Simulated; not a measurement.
# W2N: rattled cells

Aim: for W2N, compute energies and forces of randomly disturbed cells.

Computed with an electronic-structure code (DFT PBEsol, scalar-relativistic, plane waves, PAW, unless a step's input says otherwise).

## 1. The system as given

It takes space group P-3m1 (No. 164, trigonal). Conventional cell: a = 2.802 Å, b = 2.802 Å, c = 17.452 Å, α = 90.00°, β = 90.00°, γ = 120.00°. Around W (site symmetry 3m) lie 3 N at 2.08 Å. Around W (site symmetry 3m) lie 1 N at 1.95 Å. W (site symmetry 3m) has 3 N at 2.16 Å in its first shell of neighbours. N (site symmetry -3m) is surrounded by 6 W at 2.16 Å. Around N (site symmetry 3m) lie 4 W at 1.95 to 2.08 Å.

Structure file:

```
W N
1.0
     2.80246    0.00000    0.00000
    -1.40123    2.42701    0.00000
     0.00000    0.00000   17.45168
W N
6 3
Direct
  0.00000 0.00000 0.07593
  0.00000 0.00000 0.92407
  0.33333 0.66667 0.26252
  0.66667 0.33333 0.73748
  0.33333 0.66667 0.41761
  0.66667 0.33333 0.58239
  0.00000 0.00000 0.50000
  0.33333 0.66667 0.15068
  0.66667 0.33333 0.84932
```

It goes back to an entry of the Materials Project, which need not be the stable form.

This cell was relaxed beforehand with the same method: volume 13.19 Å³/atom, gap on the mesh none (metal).

## 2. Zero of energy

Reference values: F = -62670.9573 eV; pressure 0.24 GPa; largest force 0.060 eV/Å; gap on the mesh none (metal). It was computed beforehand with the settings of the runs below.

## 3. Setting up rattled cells

All atoms are moved at random with no net shift, in some cells together with a random strain.

## 4. rms move = 0.118 Å

The input, input.yaml:

```yaml
crystal:
  lattice:
    - [2.5265158111, -0.0479793574, -0.1467968419]
    - [-1.3048092479, 2.6443627573, 0.1170573068]
    - [-0.9141426312, 0.3139346598, 17.3302473254]
  atoms:
    - { symbol: W, position: [0.0027837435, 0.0016142507, 0.0802533226] }
    - { symbol: W, position: [-0.0317949458, -0.0648324864, 0.9257780361] }
    - { symbol: W, position: [0.3395386723, 0.6672762273, 0.2584759641] }
    - { symbol: W, position: [0.6921991709, 0.3551176913, 0.7339722826] }
    - { symbol: W, position: [0.2667985145, 0.6175605566, 0.4198728739] }
    - { symbol: W, position: [0.6735437272, 0.352676868, 0.5837302606] }
    - { symbol: "N", position: [0.0025126071, 0.00149078, 0.5022244686] }
    - { symbol: "N", position: [0.3981399589, 0.7443070258, 0.1504520797] }
    - { symbol: "N", position: [0.6562785514, 0.3247890868, 0.8452407117] }
basis:
  ecutwfc: 420
kpoints:
  mp_grid: { grid: [18, 18, 4] }
hamiltonian:
  xc: pbesol
scf:
  occupations: { method: gaussian, width: 0.15 }
output:
  forces: true
  stress: true
  eigenvalues: true
```

Started as:

```sh
> dft run input.yaml --threads 2 --pin off --max-ram 5120MiB --backend cpu --events-out ev --progress --plain --runs-dir out
```

Standard output:

```text
Warning: RAYON_NUM_THREADS=2 ignored (pool sized by the plan → 2); use --threads N
Engine: dft, x86_64-unknown-linux-gnu
Pseudopotentials: kind: paw
Pseudopotential: W, paw, valence charge 14, recommended cutoff 420 eV (normal), W.paw
Pseudopotential: N, paw, valence charge 5, recommended cutoff 420 eV (normal), N.paw
Functional definition: PBEsol
  exchange = pbesol_x
  correlation = pbesol_c
Crystal: 9 atoms, lattice volume = 114.316 Å³
Basis set: ecut = 420 eV, 2229 PW (Γ), exchange–correlation on 36×40×240 points (8 copies of the dense FFT grid, shifted against one another)
Bands: 60, of which v1, the nominal top of the filled ones, is band 50 counted from 1 (49 counted from 0)
Symmetry: 1 space group operations
Space group: P1 (ITA 1), of the structure as read, at distance tolerance 4.9e-5 Å
k-points: 652 of 1296 (time reversal used)
Non-local potential: W, projectors of the file, l = 0: 3, l = 1: 2, l = 2: 2, l = 3: 1
Non-local potential: N, projectors of the file, l = 0: 2, l = 1: 2, l = 2: 1
PAW form: soft (Blöchl's): semilocal exchange-correlation on the pseudo side does not see the compensation charge
PAW frozen core: W, regenerated for the run's functional, and the local potential with it (the file was generated under x = pbe(κ = 0.804, μ = 0.2195149727645171), c = pbe(β = 0.06672455060314922))
PAW frozen core: N, regenerated for the run's functional, and the local potential with it (the file was generated under x = pbe(κ = 0.804, μ = 0.2195149727645171), c = pbe(β = 0.06672455060314922))
PAW one-centre angular grid: W, 590 points (default); XC on 64 Gauss nodes
PAW one-centre angular grid: N, 110 points (default); XC on 64 Gauss nodes
Initial density: superposition of atomic densities (neutral atoms: chi_scale 0, normalization atom), corrected by the library's trained network
Initial wavefunctions: pseudopotential atomic-orbital guess
Functional: x = pbesol(κ = 0.804, μ = 0.12345679012345678), c = pbesol(β = 0.046)
SCF iter   1: F=—  HF=-62669.278985 eV  |F-HF|=—  |Δ(HF+E_count)|=         —  Δρ=2.29e-2  dr2=7.95e0  ethr=1.77e-3  ⟨swp⟩=5.1  Hψ=147171  notcnv=0
preconditioner: auto → Kerker (q_TF=auto, 2.664 Å⁻¹)  [metal: Δε(μ)=0.002 eV  Ē_g=7.306 eV  σ=0.150 eV  W_gap=0.01  n_scr=26 (ndim 8)  ℏωp=24.8 eV  f_vac=0.000  D(μ)=5.43/eV (n_scr^D=56)]
SCF iter   2: F=—  HF=-62669.085993 eV  |F-HF|=—  |Δ(HF+E_count)|=   1.93e-1  Δρ=1.19e-2  dr2=3.04e0  ethr=1.77e-3  ⟨swp⟩=1.0  Hψ=44988  notcnv=0  defer=12
SCF iter   3: F=—  HF=-62668.988173 eV  |F-HF|=—  |Δ(HF+E_count)|=   9.78e-2  Δρ=2.08e-3  dr2=4.94e-2  ethr=1.77e-3  ⟨swp⟩=1.7  Hψ=40684  notcnv=0  defer=28
SCF iter   4: F=—  HF=-62668.986225 eV  |F-HF|=—  |Δ(HF+E_count)|=   1.95e-3  Δρ=8.22e-4  dr2=7.63e-3  ethr=4.99e-5  ⟨swp⟩=1.1  Hψ=43783  notcnv=0  defer=907
SCF iter   5: F=—  HF=-62668.985789 eV  |F-HF|=—  |Δ(HF+E_count)|=   4.36e-4  Δρ=2.51e-4  dr2=3.62e-4  ethr=7.71e-6  ⟨swp⟩=1.2  Hψ=37558  notcnv=0  defer=909
SCF iter   6: F=—  HF=-62668.985771 eV  |F-HF|=—  |Δ(HF+E_count)|=   1.79e-5  Δρ=1.03e-4  dr2=4.24e-5  ethr=3.65e-7  ⟨swp⟩=2.0  Hψ=50334  notcnv=0  defer=915
SCF iter   7: F=—  HF=-62668.985742 eV  |F-HF|=—  |Δ(HF+E_count)|=   2.87e-5  Δρ=2.96e-5  dr2=2.54e-6  ethr=4.28e-8  ⟨swp⟩=2.0  Hψ=51505  notcnv=0  defer=1105
SCF iter   8: F=—  HF=-62668.985742 eV  |F-HF|=—  |Δ(HF+E_count)|=   3.28e-7  Δρ=7.58e-6  dr2=3.50e-7  ethr=2.56e-9  ⟨swp⟩=2.0  Hψ=52096  notcnv=0  defer=1105
SCF iter   9: F=-62668.985742 eV  HF=-62668.985742 eV  |F-HF|=3.04e-8  |Δ(HF+E_count)|=   2.91e-8  Δρ=2.11e-6  dr2=3.41e-8  ethr=1.01e-10  ⟨swp⟩=10.9  Hψ=144096  notcnv=0
SCF 1 converged in 9 iterations: F = -62668.985742 eV  dr2 = 3.41e-8
SCF converged after 9 iterations
Free energy (F): -62668.985742 eV
Harris-Foulkes:  -62668.985742 eV  (|F-HF|=3.04e-8)
Internal energy: -62668.922879 eV  (E = F + TS)
E sigma→0 (E₀):  -62668.954310 eV
Entropy (-TS):   -0.062863 eV (-6.985 meV/atom)
Fermi energy:    20.557854 eV
--- Per-component energies (eV) ---
  E_band       = -512.857104
  E_kinetic    = 3118.699920
  E_local      = -4682.593199  (includes V_loc(G=0)·N_el)
  E_nonlocal   = 165.188236
  E_hartree    = 1687.329313
  E_xc         = -1773.438280
  E_vxc        = -1664.584828  (∫ρ·V_xc dr)
  E_paw        = -50987.490408  (= ΣΔE_a)
  E_vpaw       = -824.226668  (= ΣTr[D̂ρ^β])
  E_aug_tail   = -0.000073  (compensation charges beyond the density's cutoff)
  E_ewald      = -10198.033436
  E_core_change = 1.415050  (= ΣΔE_core)
  E_smearing   = -0.062863  (= −TS)
  E_closure    = -0.000000  (closes the sum)
  Σ components = -62668.985742   (vs F -62668.985742, Δ=0.00e0)
--- Forces (eV/Å), atoms counted from 1 ---
  atom   1  W     -2.23482068     4.00864453    -5.68636580
  atom   2  W      1.48619117    -0.84940212    -0.86363914
  atom   3  W      1.62741633     0.25434475     2.48203012
  atom   4  W     -1.01001883     0.41459209     0.80301753
  atom   5  W     -1.41779749    -0.00705928    -0.33348731
  atom   6  W      1.86940216     0.03953525    -0.14067246
  atom   7  N     -0.77911710    -0.45832312    -0.79000963
  atom   8  N      1.05923639    -3.30868176     3.02485229
  atom   9  N     -0.60049048    -0.09365091     1.50427109
  max |Σ_I F_I| component: 3.32e-6 eV/Å
--- Stress (GPa, compression-positive) ---
       52.455125       0.382273      -5.507132
        0.382273      -4.738896      -0.669685
       -5.507132      -0.669685      14.184381
  P = ⅓ Tr σ = 20.6335 GPa (206.335 kbar)
--- Band table (eV; the first three rows and the last of 652) ---
  k-point 0: bands = ["-53.7582", "-53.7130", "-53.5632", "-53.5606", "-53.4529", "-53.4111", "-18.5385", "-18.3385", "-18.1656", "-17.9850", "-17.7635", "-17.6865", "-17.6738", "-17.6128", "-17.4161", "-17.3898", "-17.3555", "-17.3526", "-17.0641", "-17.0456", "-16.9296", "-16.8135", "-16.8096", "-16.7480", "2.7270", "3.5380", "4.3650", "10.8726", "11.5356", "12.2978", "13.6355", "13.9488", "14.5623", "14.7428", "15.1997", "16.3470", "16.5206", "16.6199", "16.8657", "16.9975", "17.1470", "17.4226", "18.0145", "18.1073", "18.5524", "18.8180", "19.3507", "19.4074", "19.8723", "20.4716", "20.5841", "21.3031", "21.7052", "22.2076", "22.2613", "22.3303", "22.4752", "22.7051", "22.8253", "23.1472"]
  k-point 1: bands = ["-53.7582", "-53.7130", "-53.5632", "-53.5606", "-53.4529", "-53.4111", "-18.5379", "-18.3421", "-18.1576", "-17.9928", "-17.7595", "-17.6864", "-17.6738", "-17.6140", "-17.4161", "-17.3898", "-17.3555", "-17.3526", "-17.0641", "-17.0456", "-16.9296", "-16.8135", "-16.8096", "-16.7480", "2.7271", "3.5377", "4.3653", "10.8643", "11.5624", "12.2676", "13.6825", "13.9128", "14.5625", "14.7423", "15.2006", "16.3491", "16.5305", "16.6075", "16.8677", "17.0042", "17.1336", "17.4244", "18.0114", "18.1107", "18.5528", "18.8179", "19.3674", "19.4102", "19.8567", "20.4585", "20.5865", "21.3322", "21.7047", "22.1706", "22.2670", "22.3297", "22.4788", "22.7053", "22.8198", "23.1156"]
  k-point 2: bands = ["-53.7582", "-53.7130", "-53.5632", "-53.5606", "-53.4529", "-53.4111", "-18.5373", "-18.3455", "-18.1492", "-18.0009", "-17.7556", "-17.6864", "-17.6737", "-17.6153", "-17.4161", "-17.3898", "-17.3555", "-17.3526", "-17.0641", "-17.0456", "-16.9296", "-16.8135", "-16.8096", "-16.7480", "2.7272", "3.5374", "4.3655", "10.8563", "11.5904", "12.2361", "13.7549", "13.8509", "14.5627", "14.7418", "15.2016", "16.3511", "16.5457", "16.5899", "16.8695", "17.0127", "17.1187", "17.4261", "18.0086", "18.1140", "18.5533", "18.8177", "19.3825", "19.4159", "19.8396", "20.4458", "20.5893", "21.3619", "21.7041", "22.1357", "22.2709", "22.3288", "22.4824", "22.7040", "22.8143", "23.0923"]
  k-point 651: bands = ["-53.5783", "-53.5327", "-53.3884", "-53.3856", "-53.2642", "-53.2288", "-19.0220", "-18.9837", "-18.9452", "-18.6551", "-18.6525", "-18.6450", "-18.1707", "-18.0432", "-17.7927", "-17.7739", "-17.7605", "-17.7386", "-17.5424", "-17.5298", "-17.4692", "-17.4453", "-17.4422", "-17.2794", "4.4408", "4.8343", "6.1565", "11.3873", "12.2540", "12.4748", "13.1436", "13.5912", "14.2112", "14.4506", "14.9714", "15.3837", "15.8544", "16.0965", "16.6221", "17.0970", "17.3034", "17.5085", "18.0309", "18.9284", "19.4993", "19.9775", "20.1995", "20.6635", "20.9093", "21.1932", "21.6051", "22.2009", "22.6737", "23.5228", "23.7962", "23.8491", "24.2426", "24.4107", "24.5991", "24.7082"]
```

Wall time 60 s (2 threads of AMD EPYC 9R45 (Zen 5), shared host); peak memory 2.8 GiB.

## 5. Point rms move = 0.158 Å

The input, input.yaml:

```yaml
crystal:
  lattice:
    - [2.8024643086, 0.0, 0.0]
    - [-1.4012321543, 2.4270052845, 0.0]
    - [0.0, 0.0, 17.4516839941]
  atoms:
    - { symbol: W, position: [0.0071563197, -0.0157221074, 0.0662832107] }
    - { symbol: W, position: [0.0307476999, 0.000279864, 0.9213004768] }
    - { symbol: W, position: [0.2411745338, 0.614340809, 0.2648042422] }
    - { symbol: W, position: [0.6692578521, 0.2790989363, 0.7360982013] }
    - { symbol: W, position: [0.3655837593, 0.7336300108, 0.4157343925] }
    - { symbol: W, position: [0.6095182689, 0.326183371, 0.5856121069] }
    - { symbol: "N", position: [0.0053114877, 0.025227717, 0.5006150174] }
    - { symbol: "N", position: [0.4064860785, 0.7018229585, 0.1529970084] }
    - { symbol: "N", position: [0.6647640002, 0.3351384407, 0.8565553438] }
basis:
  ecutwfc: 420
kpoints:
  mp_grid: { grid: [18, 18, 4] }
hamiltonian:
  xc: pbesol
scf:
  occupations: { method: gaussian, width: 0.15 }
output:
  forces: true
  stress: true
  eigenvalues: true
```

Started as:

```sh
> dft run input.yaml --threads 2 --pin off --max-ram 5120MiB --backend cpu --events-out ev --progress --plain --runs-dir out
```

Standard output:

```text
Warning: RAYON_NUM_THREADS=2 ignored (pool sized by the plan → 2); use --threads N
[... 7 set-up lines as earlier in the session ...]
Crystal: 9 atoms, lattice volume = 118.699 Å³
Basis set: ecut = 420 eV, 2363 PW (Γ), exchange–correlation on 40×40×240 points (8 copies of the dense FFT grid, shifted against one another)
Bands: 60, of which v1, the nominal top of the filled ones, is band 50 counted from 1 (49 counted from 0)
[... 2 set-up lines as earlier in the session ...]
k-points: 652 of 1296 (time reversal used)
[... 10 set-up lines as earlier in the session ...]
SCF iter   1: F=—  HF=-62670.698695 eV  |F-HF|=—  |Δ(HF+E_count)|=         —  Δρ=2.48e-2  dr2=5.28e0  ethr=1.77e-3  ⟨swp⟩=4.7  Hψ=146591  notcnv=0
preconditioner: auto → Kerker (q_TF=auto, 2.647 Å⁻¹)  [metal: Δε(μ)=0.001 eV  Ē_g=6.826 eV  σ=0.150 eV  W_gap=0.00  n_scr=32 (ndim 8)  ℏωp=24.3 eV  f_vac=0.000  D(μ)=6.27/eV (n_scr^D=70)]
SCF iter   2: F=—  HF=-62670.517768 eV  |F-HF|=—  |Δ(HF+E_count)|=   1.81e-1  Δρ=1.12e-2  dr2=1.66e0  ethr=1.77e-3  ⟨swp⟩=1.0  Hψ=44992  notcnv=0  defer=23
SCF iter   3: F=—  HF=-62670.453294 eV  |F-HF|=—  |Δ(HF+E_count)|=   6.45e-2  Δρ=1.85e-3  dr2=8.07e-2  ethr=1.68e-3  ⟨swp⟩=1.0  Hψ=37494  notcnv=0  defer=23
SCF iter   4: F=—  HF=-62670.450808 eV  |F-HF|=—  |Δ(HF+E_count)|=   2.49e-3  Δρ=7.79e-4  dr2=6.81e-3  ethr=8.16e-5  ⟨swp⟩=1.0  Hψ=40710  notcnv=0  defer=605
SCF iter   5: F=—  HF=-62670.450441 eV  |F-HF|=—  |Δ(HF+E_count)|=   3.67e-4  Δρ=2.17e-4  dr2=2.95e-4  ethr=6.87e-6  ⟨swp⟩=1.6  Hψ=40393  notcnv=0  defer=802
SCF iter   6: F=—  HF=-62670.450437 eV  |F-HF|=—  |Δ(HF+E_count)|=   3.67e-6  Δρ=8.57e-5  dr2=9.03e-6  ethr=2.98e-7  ⟨swp⟩=2.0  Hψ=53654  notcnv=0  defer=879
SCF iter   7: F=—  HF=-62670.450426 eV  |F-HF|=—  |Δ(HF+E_count)|=   1.12e-5  Δρ=2.06e-5  dr2=6.64e-7  ethr=9.12e-9  ⟨swp⟩=2.0  Hψ=54556  notcnv=0  defer=1214
SCF iter   8: F=-62670.450426 eV  HF=-62670.450426 eV  |F-HF|=4.89e-8  |Δ(HF+E_count)|=   4.98e-8  Δρ=4.40e-6  dr2=6.57e-8  ethr=1.01e-10  ⟨swp⟩=11.3  Hψ=165755  notcnv=0
SCF 1 converged in 8 iterations: F = -62670.450426 eV  dr2 = 6.57e-8
SCF converged after 8 iterations
Free energy (F): -62670.450426 eV
Harris-Foulkes:  -62670.450426 eV  (|F-HF|=4.89e-8)
Internal energy: -62670.381567 eV  (E = F + TS)
E sigma→0 (E₀):  -62670.415996 eV
Entropy (-TS):   -0.068859 eV (-7.651 meV/atom)
Fermi energy:    19.653747 eV
--- Per-component energies (eV) ---
  E_band       = -590.218962
  E_kinetic    = 3093.808697
  E_local      = -4705.529778  (includes V_loc(G=0)·N_el)
  E_nonlocal   = 160.922948
  E_hartree    = 1668.376504
  E_xc         = -1766.496835
  E_vxc        = -1655.553704  (∫ρ·V_xc dr)
  E_paw        = -50984.292094  (= ΣΔE_a)
  E_vpaw       = -820.619414  (= ΣTr[D̂ρ^β])
  E_aug_tail   = -0.000129  (compensation charges beyond the density's cutoff)
  E_ewald      = -10138.585930
  E_core_change = 1.415050  (= ΣΔE_core)
  E_smearing   = -0.068859  (= −TS)
  E_closure    = -0.000000  (closes the sum)
  Σ components = -62670.450426   (vs F -62670.450426, Δ=0.00e0)
--- Forces (eV/Å), atoms counted from 1 ---
  atom   1  W      0.62148604     0.56326975     4.46784408
  atom   2  W     -1.22899598    -0.23557085     1.32121181
  atom   3  W     -0.73970806    -1.20436868    -1.52034955
  atom   4  W      1.04533008    -0.53764106     0.66831562
  atom   5  W      0.49503739     0.54286657     0.70570790
  atom   6  W     -0.16756365     0.98787710    -0.54685683
  atom   7  N     -0.48479113     0.09954071    -0.14478993
  atom   8  N     -0.57533026    -0.45341507    -1.53615018
  atom   9  N      1.03455376     0.23744566    -3.41495494
  max |Σ_I F_I| component: 2.20e-5 eV/Å
--- Stress (GPa, compression-positive) ---
        4.601325       4.118754       4.574373
        4.118754       2.342010       1.527309
        4.574373       1.527308      -7.126894
  P = ⅓ Tr σ = -0.0612 GPa (-0.612 kbar)
--- Band table (eV; the first three rows and the last of 652) ---
  k-point 0: bands = ["-54.6419", "-54.6342", "-54.4959", "-54.4159", "-54.4054", "-54.3948", "-19.3290", "-19.2519", "-19.2054", "-18.6880", "-18.6181", "-18.4208", "-18.3832", "-18.3801", "-18.3730", "-18.3684", "-18.3634", "-18.3330", "-18.1989", "-18.1847", "-18.0502", "-18.0347", "-18.0149", "-18.0109", "2.3440", "2.8702", "3.9838", "10.3105", "10.8269", "11.6974", "12.8209", "13.3571", "14.4066", "14.7249", "14.8057", "15.3677", "15.5978", "15.7493", "16.1110", "16.4537", "17.3146", "17.3999", "17.8132", "18.3342", "18.5811", "18.7354", "19.2132", "19.2576", "19.2985", "19.3338", "19.4759", "19.8459", "19.9066", "19.9890", "20.3185", "20.4372", "20.6506", "21.1441", "21.2296", "21.9053"]
  k-point 1: bands = ["-54.6419", "-54.6342", "-54.4959", "-54.4159", "-54.4054", "-54.3948", "-19.3268", "-19.2591", "-19.1999", "-18.6906", "-18.6157", "-18.4209", "-18.3832", "-18.3798", "-18.3727", "-18.3692", "-18.3633", "-18.3330", "-18.1989", "-18.1847", "-18.0502", "-18.0347", "-18.0149", "-18.0109", "2.3442", "2.8700", "3.9840", "10.2953", "10.8693", "11.6430", "12.9062", "13.2914", "14.4135", "14.7248", "14.8057", "15.3660", "15.5975", "15.7558", "16.1102", "16.4479", "17.3149", "17.4027", "17.8147", "18.3342", "18.5794", "18.7386", "19.2096", "19.2598", "19.3027", "19.3324", "19.4715", "19.8488", "19.8902", "20.0038", "20.3232", "20.4246", "20.6820", "21.0931", "21.2046", "21.9930"]
  k-point 2: bands = ["-54.6419", "-54.6342", "-54.4959", "-54.4159", "-54.4054", "-54.3948", "-19.3243", "-19.2657", "-19.1953", "-18.6930", "-18.6135", "-18.4209", "-18.3832", "-18.3795", "-18.3722", "-18.3702", "-18.3631", "-18.3331", "-18.1989", "-18.1847", "-18.0502", "-18.0347", "-18.0149", "-18.0109", "2.3443", "2.8698", "3.9842", "10.2816", "10.9143", "11.5870", "13.0403", "13.1749", "14.4203", "14.7248", "14.8059", "15.3643", "15.5972", "15.7624", "16.1095", "16.4421", "17.3153", "17.4055", "17.8162", "18.3343", "18.5776", "18.7418", "19.2065", "19.2614", "19.3080", "19.3300", "19.4670", "19.8548", "19.8736", "20.0157", "20.3283", "20.4134", "20.7169", "21.0412", "21.1808", "22.1235"]
  k-point 651: bands = ["-54.5489", "-54.5441", "-54.3999", "-54.3231", "-54.3177", "-54.3067", "-19.5348", "-19.4700", "-19.4404", "-19.2503", "-19.0901", "-19.0663", "-19.0477", "-19.0415", "-19.0197", "-18.6808", "-18.6434", "-18.6270", "-18.5058", "-18.4835", "-18.4466", "-18.2750", "-18.2482", "-18.1829", "3.7736", "4.0873", "5.5167", "11.0465", "11.5423", "12.1615", "12.8248", "13.0897", "13.5639", "14.4921", "14.7005", "14.7830", "15.1534", "15.2530", "15.6025", "16.1804", "16.2752", "16.7340", "17.3128", "17.7421", "17.9499", "18.8773", "19.3174", "19.9817", "20.2565", "20.3865", "20.7407", "21.3086", "21.6183", "22.5748", "22.6133", "23.2621", "23.5692", "23.8816", "24.0013", "24.4366"]
```

It took 60 s on 2 threads of AMD EPYC 9R45 (Zen 5), shared host; peak memory 2.9 GiB.

[end of part 1 of 2]
